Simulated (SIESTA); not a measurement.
# NiRh: band structure with PBEsol

Crystal: NiRh.

```
Rh Ni
1.0
     1.31413    0.75871    4.11171
    -1.31413    0.75871    4.11171
     0.00000   -1.51742    4.11171
Rh Ni
1 1
Direct
  0.50000 0.50000 0.50000
  0.00000 0.00000 0.00000
```

The cell comes from a database or a generator and needn't be the stable form of this composition.

| Quantity | Value |
| --- | --- |
| Program | SIESTA 5.4.2 |
| Task | band structure |
| Functional | PBEsol |
| Potentials or basis | PseudoDojo 0.4 standard (PBEsol files, fully relativistic) |
| Basis | DZP (energy shift 0.003 Ry; two zetas on semicore shells) |
| Grid cutoff | 800 Ry |
| Energy shift | 0.003 Ry |
| k mesh | 9 × 9 × 9 |
| Occupations | fermi-dirac, width 0.05 eV |
| Spin | non-collinear spin, ferromagnetic start, spin-orbit coupling |
| Starting moments | [[0.424, 0.424, 0.0], [0.707, 0.707, 0.0]] μB |

The pressure is -0.3 GPa and the band gap on the k mesh is none (metal or under the smearing width). The net moment is 1.12 μB per cell.

Stress tensor (GPa, compression positive):
```
-1.50 -0.01  0.01
-0.01 -1.50  0.00
 0.01  0.00  2.02
```

Levels at the corners of the path, in eV from the Fermi level:
| point | band 31 | band 32 | band 33 | band 34 | band 35 | band 36 | band 37 | band 38 | band 39 | band 40 |
| --- | --- | --- | --- | --- | --- | --- | --- | --- | --- | --- |
| Γ | -1.24 | -1.23 | -0.64 | -0.63 | 0.12 | 0.12 | 0.65 | 0.67 | 0.69 | 0.69 |
| L | -1.16 | -1.09 | -0.80 | 0.03 | 0.89 | 1.22 | 2.27 | 2.69 | 4.18 | 4.36 |
| B1 | -0.84 | -0.76 | -0.66 | -0.01 | 0.08 | 0.55 | 4.76 | 4.99 | 6.03 | 6.22 |
| B | -0.83 | -0.76 | -0.66 | -0.01 | 0.08 | 0.55 | 4.76 | 4.99 | 6.03 | 6.22 |
| Z | -1.52 | -1.51 | -1.36 | -1.36 | -0.79 | -0.78 | -0.67 | -0.67 | -0.26 | -0.26 |
| Γ | -1.24 | -1.23 | -0.64 | -0.63 | 0.12 | 0.12 | 0.65 | 0.67 | 0.69 | 0.69 |
| X | -0.89 | -0.78 | -0.60 | -0.09 | 0.00 | 0.48 | 4.86 | 5.09 | 5.94 | 6.13 |
| Q | -0.89 | -0.78 | -0.61 | -0.09 | 0.00 | 0.48 | 4.86 | 5.09 | 5.94 | 6.13 |
| F | 0.00 | 0.05 | 0.26 | 0.39 | 0.64 | 0.89 | 1.01 | 1.29 | 2.98 | 3.01 |
| P1 | -0.22 | 0.00 | 0.09 | 0.36 | 0.86 | 1.19 | 1.79 | 2.07 | 2.34 | 2.50 |
| Z | -1.52 | -1.51 | -1.36 | -1.36 | -0.79 | -0.78 | -0.67 | -0.67 | -0.26 | -0.26 |
| L | -1.16 | -1.09 | -0.80 | 0.03 | 0.89 | 1.22 | 2.27 | 2.69 | 4.18 | 4.36 |
| P | -0.21 | 0.00 | 0.08 | 0.36 | 0.86 | 1.19 | 1.79 | 2.07 | 2.34 | 2.50 |

Moments on the atoms (μB; x, y, z):
```
Rh  0.30 0.30 0.00
Ni  0.50 0.50 0.00
```

Wall time 12 min on 1 thread of Arm Neoverse V1, with other jobs on the host, peak memory 0.71 GiB.

Caveat: short orbitals over semicore shells can move pressures by several GPa; the basis of atomic orbitals isn't converged, which shifts pressures, moduli and gaps.
